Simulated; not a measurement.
# BrClF2Ti: a spread of methods and bases

Aim: run BrClF2Ti under a spread of inputs, and see what each costs and gives.

Method: the settings change from run to run; program: unnamed code, Gaussian basis.

**1. The geometry**

The geometry comes from an earlier relaxation with PBE0-D4 in a triple-zeta def2 set; it is a stationary point.

SMILES `[F][Ti]([F])([Cl])[Br]`, 5 atoms, charge 0, spin multiplicity 1.

Atoms are counted from 1 here; the program's logs count them from 0.

Bond lengths: F1–Ti2 1.733 Å, Ti2–F3 1.733 Å, Ti2–Cl4 2.169 Å, Ti2–Br5 2.326 Å. Angles: F1–Ti2–F3 109.2°, F1–Ti2–Cl4 109.6°, F1–Ti2–Br5 109.4°, F3–Ti2–Cl4 109.6°, F3–Ti2–Br5 109.4°, Cl4–Ti2–Br5 109.7°.

Coordinates:

```xyz
5
charge 0, multiplicity 1
F    -0.0573   -0.2943    1.7719
Ti    0.0658   -0.1000    0.0541
F     1.4260   -1.0033   -0.5271
Cl   -1.7462   -0.8271   -0.8909
Br    0.3615    2.1510   -0.4494
```

**2. SVWN5/ANO-RCC-VTZP**

Options: multiplicity 3, a grid of angular degree 23, high accuracy.

in.yaml

```yaml
crystal:
  periodic: [false, false, false]
  atoms:
    - {symbol: F, position_ang: [-0.057267, -0.294264, 1.771856]}
    - {symbol: Ti, position_ang: [0.065835, -0.100039, 0.054066]}
    - {symbol: F, position_ang: [1.426030, -1.003281, -0.527057]}
    - {symbol: Cl, position_ang: [-1.746242, -0.827128, -0.890871]}
    - {symbol: Br, position_ang: [0.361545, 2.151013, -0.449394]}
basis:
  gaussian: {orbitals: ANO-RCC-VTZP, final_grid: {core_spheres: 8, valence_spheres: 7, degree: 23}}
magnetization: {spin_polarized: true, initial_magnetization: 2}
hamiltonian: {xc: {name: SVWN5}}
accuracy: high
output: {forces: true}
```

The run is started by

```console
> dft run in.yaml --threads 4 --pin off --events-out ev --progress --plain --max-ram 10444MiB
```

Standard output, shortened:

```text
Functional definition: SVWN5
  name "SVWN5"
  cite "Dirac, Proc. Camb. Phil. Soc. 26, 376 (1930) doi:10.1017/S0305004100016108"
  cite "Slater, Phys. Rev. 81, 385 (1951) doi:10.1103/PhysRev.81.385"
  cite "Vosko, Wilk & Nusair, Can. J. Phys. 58, 1200 (1980) doi:10.1139/p80-159"
[...]
3637 factors; integrals over basis functions are off by at most 4.4e-9 eV
[...]
mean field -111929.96707478 eV, -4113.3504211415 hartree, gradient 3.7e-8 eV, S^2 2.002106; 12 other end points of the search recorded, 0 dependent functions left out
[...]
reference -111929.96708255 eV, -4113.3504214272 hartree; 47, 45 occupied and 149, 151 virtual orbitals, 3637 factors
Total energy: -111929.96708255 eV, -4113.3504214272 hartree
Relativity: scalar
Atom 0 at    -0.057267    -0.294264     1.771856 Å, force    -0.411537     0.192093     0.893041 eV/Å
Atom 1 at     0.065835    -0.100039     0.054066 Å, force     1.543985    -1.335926     1.408223 eV/Å
Atom 2 at     1.426030    -1.003281    -0.527057 Å, force     0.628217    -0.304911    -0.718441 eV/Å
Atom 3 at    -1.746242    -0.827128    -0.890871 Å, force    -1.646998    -0.220194    -0.994760 eV/Å
Atom 4 at     0.361545     2.151013    -0.449394 Å, force    -0.113667     1.668938    -0.588064 eV/Å
Dipole moment:    -0.126658     0.400113    -0.205123 e Å
```

Run time: 3.4 min. Hardware: 4 threads of Arm Neoverse V2, shared host; peak memory 1.4 GiB.

Largest force 2.480 eV/Å, dipole 2.24 D, ⟨S²⟩ 2.002.

**3. PBE-QIDH/ANO-RCC-VTZP**

This run has finite nuclei, a point charge of 1.00 e beside it, the search for lower states set to off.

Changes to in.yaml since step 2:

```diff
@@ -9,6 +9,4 @@
 basis:
-  gaussian: {orbitals: ANO-RCC-VTZP, final_grid: {core_spheres: 8, valence_spheres: 7, degree: 23}}
-magnetization: {spin_polarized: true, initial_magnetization: 2}
-hamiltonian: {xc: {name: SVWN5}}
-accuracy: high
-output: {forces: true}
+  gaussian: {orbitals: ANO-RCC-VTZP, nuclear_model: gaussian, point_charges: [{charge: 1.00, position_ang: [5.372, -0.440, 0.638]}]}
+hamiltonian: {xc: {name: PBE-QIDH}}
+scf: {lower_state_search: off}
```

Same command.

Standard output, shortened:

```text
Functional definition: PBE-QIDH
  name "PBE-QIDH"
  cite "Brémond, Sancho-García, Pérez-Jiménez & Adamo, J. Chem. Phys. 141, 031101 (2014) doi:10.1063/1.4890314"
  cite "Perdew, Burke & Ernzerhof, Phys. Rev. Lett. 77, 3865 (1996) doi:10.1103/PhysRevLett.77.3865"
[...]
1334 factors; integrals over basis functions are off by at most 1.4e-3 eV
[...]
mean field -112111.53155600 eV, -4120.0227927574 hartree, gradient 7.8e-6 eV, S^2 0.000000; 0 other end points of the search recorded, 0 dependent functions left out
21 core orbitals not correlated: weight in the atoms' cores, before any rotation towards them, 1.000 or more for the frozen orbitals, at most 0.000 for the correlated occupied ones
reference -112111.53158273 eV, -4120.0227937397 hartree; 25, 25 occupied and 150, 150 virtual orbitals, 1334 factors
second order -43.16837303 eV of doubles, -0.00000000 eV of singles
Total energy: -112125.92104040 eV, -4120.5515965558 hartree
Relativity: scalar
Checks for a lower state left out: stability, starts, cluster_reference, orbital_swaps, neighbouring_geometries, increment
```

Run time: 8.5 s. Hardware: 4 threads of Arm Neoverse V2, shared host; peak memory 0.58 GiB.

**4. PBE0-DH/def2-TZVPD**

Changes to in.yaml since step 3:

```diff
@@ -9,4 +9,4 @@
 basis:
-  gaussian: {orbitals: ANO-RCC-VTZP, nuclear_model: gaussian, point_charges: [{charge: 1.00, position_ang: [5.372, -0.440, 0.638]}]}
-hamiltonian: {xc: {name: PBE-QIDH}}
-scf: {lower_state_search: off}
+  gaussian: {orbitals: def2-TZVPD}
+hamiltonian: {xc: {name: PBE0-DH}}
+output: {forces: true}
```

The command is unchanged.

Standard output, shortened:

```text
Functional definition: PBE0-DH
  name "PBE0-DH"
  cite "Brémond & Adamo, J. Chem. Phys. 135, 024106 (2011) doi:10.1063/1.3604569"
  cite "Perdew, Burke & Ernzerhof, Phys. Rev. Lett. 77, 3865 (1996) doi:10.1103/PhysRevLett.77.3865"
[...]
1569 factors; integrals over basis functions are off by at most 1.2e-3 eV
[...]
mean field -111095.94513243 eV, -4082.7006800806 hartree, gradient 9.6e-7 eV, S^2 0.000000; 0 other end points of the search recorded, 0 dependent functions left out
21 core orbitals not correlated: weight in the atoms' cores, before any rotation towards them, 1.000 or more for the frozen orbitals, at most 0.000 for the correlated occupied ones
reference -111095.94517113 eV, -4082.7006815029 hartree; 25, 25 occupied and 185, 185 virtual orbitals, 1569 factors
second order -46.77279748 eV of doubles, -0.00000000 eV of singles
[...]
Total energy: -111101.79177082 eV, -4082.9155400783 hartree
Atom 0 at    -0.057267    -0.294264     1.771856 Å, force     0.004849     0.009420    -0.088704 eV/Å
Atom 1 at     0.065835    -0.100039     0.054066 Å, force     0.016045     0.000302     0.010260 eV/Å
Atom 2 at     1.426030    -1.003281    -0.527057 Å, force    -0.071076     0.045712     0.028970 eV/Å
Atom 3 at    -1.746242    -0.827128    -0.890871 Å, force     0.060859     0.023558     0.032002 eV/Å
Atom 4 at     0.361545     2.151013    -0.449394 Å, force    -0.010678    -0.078992     0.017473 eV/Å
Dipole moment:    -0.028960     0.055003    -0.035649 e Å
```

Wall time 20 s (4 threads of Arm Neoverse V2, shared host); peak memory 0.84 GiB.

Largest force 0.089 eV/Å, dipole 0.34 D.

**5. revPBE/aug-cc-pVDZ**

This run has charge -1, multiplicity 2, a grid of angular degree 11.

Changes to in.yaml since step 4:

```diff
@@ -9,4 +9,5 @@
 basis:
-  gaussian: {orbitals: def2-TZVPD}
-hamiltonian: {xc: {name: PBE0-DH}}
-output: {forces: true}
+  gaussian: {orbitals: aug-cc-pVDZ, final_grid: {core_spheres: 5, valence_spheres: 4, degree: 11}}
+total_charge: -1
+magnetization: {spin_polarized: true, initial_magnetization: 1}
+hamiltonian: {xc: {name: revPBE}}
```

Same command.

Standard output, shortened:

```text
Functional definition: revPBE
  name "revPBE"
  cite "Zhang & Yang, Phys. Rev. Lett. 80, 890 (1998) doi:10.1103/PhysRevLett.80.890"
  cite "Perdew, Burke & Ernzerhof, Phys. Rev. Lett. 77, 3865 (1996) doi:10.1103/PhysRevLett.77.3865"
[...]
1674 factors; their error is unknown
[...]
mean field -111115.28605952 eV, -4083.4114460415 hartree, gradient 7.8e-6 eV, S^2 0.752264; 11 other end points of the search recorded, 0 dependent functions left out
reference -111115.28617077 eV, -4083.4114501299 hartree; 47, 46 occupied and 121, 122 virtual orbitals, 1674 factors
Total energy: -111115.28617077 eV, -4083.4114501299 hartree
```

Wall time 28 s (4 threads of Arm Neoverse V2, shared host); peak memory 0.63 GiB.

⟨S²⟩ 0.752.

**6. PBE/6-31G**

Options: charge -1, multiplicity 2.

Changes to in.yaml since step 5:

```diff
@@ -9,5 +9,5 @@
 basis:
-  gaussian: {orbitals: aug-cc-pVDZ, final_grid: {core_spheres: 5, valence_spheres: 4, degree: 11}}
+  gaussian: {orbitals: 6-31G}
 total_charge: -1
 magnetization: {spin_polarized: true, initial_magnetization: 1}
-hamiltonian: {xc: {name: revPBE}}
+hamiltonian: {xc: {name: PBE}}
```

Launched as before.

Standard output, shortened:

```text
Functional definition: PBE
  name "PBE"
  cite "Perdew, Burke & Ernzerhof, Phys. Rev. Lett. 77, 3865 (1996) doi:10.1103/PhysRevLett.77.3865"
  parent pbe
[...]
1149 factors; their error is unknown
[...]
mean field -111087.21474593 eV, -4082.3798442943 hartree, gradient 7.1e-6 eV, S^2 0.752000; 11 other end points of the search recorded, 0 dependent functions left out
reference -111087.21480592 eV, -4082.3798464991 hartree; 47, 46 occupied and 42, 43 virtual orbitals, 1149 factors
Total energy: -111087.21480592 eV, -4082.3798464991 hartree
```

Run time: 11 s. Hardware: 4 threads of Arm Neoverse V2, shared host.

⟨S²⟩ 0.752.

**7. CAM-B3LYP/STO-3G**

Set apart from the defaults: unrestricted orbitals, D3(BJ) with three-body dispersion.

Changes to in.yaml since step 6:

```diff
@@ -9,5 +9,4 @@
 basis:
-  gaussian: {orbitals: 6-31G}
-total_charge: -1
-magnetization: {spin_polarized: true, initial_magnetization: 1}
-hamiltonian: {xc: {name: PBE}}
+  gaussian: {orbitals: STO-3G}
+magnetization: {spin_polarized: true, initial_magnetization: 0}
+hamiltonian: {xc: {name: CAM-B3LYP}, dispersion: d3bjatm}
```

The command is unchanged.

Standard output, shortened:

```text
Functional definition: CAM-B3LYP
  name "CAM-B3LYP"
  cite "Yanai, Tew & Handy, Chem. Phys. Lett. 393, 51 (2004) doi:10.1016/j.cplett.2004.06.011"
  cite "Iikura, Tsuneda, Yanai & Hirao, J. Chem. Phys. 115, 3540 (2001) doi:10.1063/1.1383587"
  cite "Becke, Phys. Rev. A 38, 3098 (1988) doi:10.1103/PhysRevA.38.3098"
  cite "Lee, Yang & Parr, Phys. Rev. B 37, 785 (1988) doi:10.1103/PhysRevB.37.785"
  cite "Vosko, Wilk & Nusair, Can. J. Phys. 58, 1200 (1980) doi:10.1139/p80-159"
[...]
  # Exact exchange under (alpha + beta erf(omega r))/r, Becke's under what is left of 1/r.
[...]
665 factors; integrals over basis functions are off by at most 1.1e-4 eV
182 factors; integrals over basis functions are off by at most 8.3e-7 eV
[...]
mean field -109911.00786829 eV, -4039.1550388028 hartree, gradient 4.6e-6 eV, S^2 0.000000; 0 other end points of the search recorded, 0 dependent functions left out
reference -109911.00794790 eV, -4039.1550417285 hartree; 46, 46 occupied and 9, 9 virtual orbitals, 665 factors
Total energy: -109911.15501504 eV, -4039.1604463462 hartree
```

Run time: 1.1 s. Hardware: 4 threads of Arm Neoverse V2, shared host.

⟨S²⟩ 0.000.

**8. wB97X-V/def2-TZVP**

This run has atoms shaken by 0.03 Å, relativity set to none.

in.yaml

```yaml
crystal:
  periodic: [false, false, false]
  atoms:
    - {symbol: F, position_ang: [-0.058287, -0.287674, 1.789070]}
    - {symbol: Ti, position_ang: [0.107961, -0.099179, 0.070803]}
    - {symbol: F, position_ang: [1.445016, -0.987343, -0.515844]}
    - {symbol: Cl, position_ang: [-1.694149, -0.842670, -0.887912]}
    - {symbol: Br, position_ang: [0.374539, 2.140347, -0.478389]}
basis:
  gaussian: {orbitals: def2-TZVP}
hamiltonian: {xc: {name: wB97X-V}, pseudopotentials: {relativity: none}}
```

The command is unchanged.

Standard output, shortened:

```text
Functional definition: wB97X-V
  name "wB97X-V"
  cite "Mardirossian & Head-Gordon, Phys. Chem. Chem. Phys. 16, 9904 (2014) doi:10.1039/C3CP54374A"
  cite "Becke, J. Chem. Phys. 107, 8554 (1997) doi:10.1063/1.475007"
  cite "Vydrov & Van Voorhis, J. Chem. Phys. 133, 244103 (2010) doi:10.1063/1.3521275"
[...]
      + integral(e_c_pw_opposite_spin*poly(b97_u_opposite, cos0, cos1)) + vv10(b, c)
1451 factors; their error is unknown
234 factors; integrals over basis functions are off by at most 3.8e-5 eV
[...]
mean field -111114.75972320 eV, -4083.3921035382 hartree, gradient 3.2e-5 eV, S^2 0.000000; 0 other end points of the search recorded, 0 dependent functions left out
reference -111114.75972097 eV, -4083.3921034562 hartree; 46, 46 occupied and 146, 146 virtual orbitals, 1451 factors
Total energy: -111114.75972097 eV, -4083.3921034562 hartree
```

Run time: 7.5 s. Hardware: 4 threads of Arm Neoverse V2, shared host; peak memory 0.67 GiB.

**9. r2SCAN0/ANO-RCC-VTZP**

Options: unrestricted orbitals, atoms shaken by 0.15 Å, D3(BJ) dispersion.

in.yaml

```yaml
crystal:
  periodic: [false, false, false]
  atoms:
    - {symbol: F, position_ang: [0.012475, 0.052273, 1.854660]}
    - {symbol: Ti, position_ang: [-0.123418, -0.286852, 0.105407]}
    - {symbol: F, position_ang: [1.528614, -1.028556, -0.523096]}
    - {symbol: Cl, position_ang: [-1.683631, -0.698556, -0.800062]}
    - {symbol: Br, position_ang: [0.357699, 2.342455, -0.616055]}
basis:
  gaussian: {orbitals: ANO-RCC-VTZP}
magnetization: {spin_polarized: true, initial_magnetization: 0}
hamiltonian: {xc: {name: r2SCAN0}, dispersion: d3bj}
```

Launched as before.

Standard output, shortened:

```text
Warning: the engine holds no damping parameters fitted to this dispersion correction and functional, so the run takes those fitted to r2scan0 beside the three-body term, which d3bj leaves out (hamiltonian.dispersion, under Limitations)
Functional definition: r2SCAN0
  name "r2SCAN0"
  cite "Bursch, Neugebauer, Ehlert & Grimme, J. Chem. Phys. 156, 134105 (2022) doi:10.1063/5.0086040"
  cite "Furness, Kaplan, Ning, Perdew & Sun, J. Phys. Chem. Lett. 11, 8208 (2020) doi:10.1021/acs.jpclett.0c02405"
  cite "Furness, Kaplan, Ning, Perdew & Sun, J. Phys. Chem. Lett. 11, 9248 (2020) doi:10.1021/acs.jpclett.0c03077"
  parent r2scan
[...]
1335 factors; integrals over basis functions are off by at most 1.1e-3 eV
[...]
mean field -112155.88470084 eV, -4121.6527407667 hartree, gradient 8.2e-5 eV, S^2 0.000000; 1 other end points of the search recorded, 0 dependent functions left out
reference -112155.88472820 eV, -4121.6527417723 hartree; 46, 46 occupied and 150, 150 virtual orbitals, 1335 factors
Total energy: -112155.93424360 eV, -4121.6545614296 hartree
Relativity: scalar
```

Wall time 28 s (4 threads of Arm Neoverse V2, shared host); peak memory 1 GiB.

⟨S²⟩ 0.000.

**10. LC-wPBE/def2-SVPD**

This run has charge -1, multiplicity 2, finite nuclei.

in.yaml

```yaml
crystal:
  periodic: [false, false, false]
  atoms:
    - {symbol: F, position_ang: [-0.057267, -0.294264, 1.771856]}
    - {symbol: Ti, position_ang: [0.065835, -0.100039, 0.054066]}
    - {symbol: F, position_ang: [1.426030, -1.003281, -0.527057]}
    - {symbol: Cl, position_ang: [-1.746242, -0.827128, -0.890871]}
    - {symbol: Br, position_ang: [0.361545, 2.151013, -0.449394]}
basis:
  gaussian: {orbitals: def2-SVPD, nuclear_model: gaussian}
total_charge: -1
magnetization: {spin_polarized: true, initial_magnetization: 1}
hamiltonian: {xc: {name: LC-wPBE}}
output: {forces: true}
```

Same command.

Standard output, shortened:

```text
Functional definition: LC-wPBE
  name "LC-wPBE"
  cite "Vydrov & Scuseria, J. Chem. Phys. 125, 234109 (2006) doi:10.1063/1.2409292"
  cite "Heyd & Scuseria, J. Chem. Phys. 120, 7274 (2004) doi:10.1063/1.1668634"
  cite "Ernzerhof & Perdew, J. Chem. Phys. 109, 3313 (1998) doi:10.1063/1.476928"
  cite "Perdew, Burke & Ernzerhof, Phys. Rev. Lett. 77, 3865 (1996) doi:10.1103/PhysRevLett.77.3865"
  parent pbe
[...]
1461 factors; their error is unknown
480 factors; integrals over basis functions are off by at most 4.1e-5 eV
[...]
mean field -111087.61117593 eV, -4082.3944128283 hartree, gradient 1.4e-6 eV, S^2 0.752202; 5 other end points of the search recorded, 0 dependent functions left out
[...]
reference -111087.61117594 eV, -4082.3944128285 hartree; 47, 46 occupied and 101, 102 virtual orbitals, 1461 factors
Total energy: -111087.61117594 eV, -4082.3944128285 hartree
Atom 0 at    -0.057267    -0.294264     1.771856 Å, force    -0.519016    -0.055608     2.580907 eV/Å
Atom 1 at     0.065835    -0.100039     0.054066 Å, force     0.475512    -0.041377     0.319570 eV/Å
Atom 2 at     1.426030    -1.003281    -0.527057 Å, force     1.955799    -1.238572    -1.254728 eV/Å
Atom 3 at    -1.746242    -0.827128    -0.890871 Å, force    -2.148813    -0.812207    -1.135954 eV/Å
Atom 4 at     0.361545     2.151013    -0.449394 Å, force     0.236519     2.147764    -0.509795 eV/Å
Dipole moment:     0.161087     0.233602     0.031890 e Å
```

Run time: 16 s. Hardware: 4 threads of Arm Neoverse V2, shared host; peak memory 0.75 GiB.

Largest force 2.633 eV/Å, ⟨S²⟩ 0.752.

**11. The runs in one table**

```
                level  charge  multiplicity               geometry  functions  energy (eV)     time
   SVWN5/ANO-RCC-VTZP       0             3                relaxed        196  -111929.967  3.4 min
PBE-QIDH/ANO-RCC-VTZP       0             1  relaxed, point charge        196  -112125.921    8.5 s
   PBE0-DH/def2-TZVPD       0             1                relaxed        231  -111101.792     20 s
   revPBE/aug-cc-pVDZ      -1             2                relaxed        168  -111115.286     28 s
            PBE/6-31G      -1             2                relaxed         89  -111087.215     11 s
     CAM-B3LYP/STO-3G       0             1                relaxed         55  -109911.155    1.1 s
    wB97X-V/def2-TZVP       0             1                 shaken        192  -111114.760    7.5 s
 r2SCAN0/ANO-RCC-VTZP       0             1                 shaken        196  -112155.934     28 s
    LC-wPBE/def2-SVPD      -1             2                relaxed        148  -111087.611     16 s
```

**12. Outcome**

| quantity | value |
| --- | --- |
| runs | 9 |
| quickest | CAM-B3LYP/STO-3G, 1.1 s |
| slowest | SVWN5/ANO-RCC-VTZP, 3.4 min |
| spread of total energies, same state and geometry | 1190.6 eV |

SVWN5/ANO-RCC-VTZP took 177 times as long as CAM-B3LYP/STO-3G. The jobs differ in tasks and options as well as level. Total energies at one charge and spin differ by 1191 eV between levels, so only differences within one level mean anything. At the PBE0-D4/def2-TZVP geometry and in the same state, runs without warnings or point charges leave forces up to 0.09 eV/Å (PBE0-DH/def2-TZVPD).
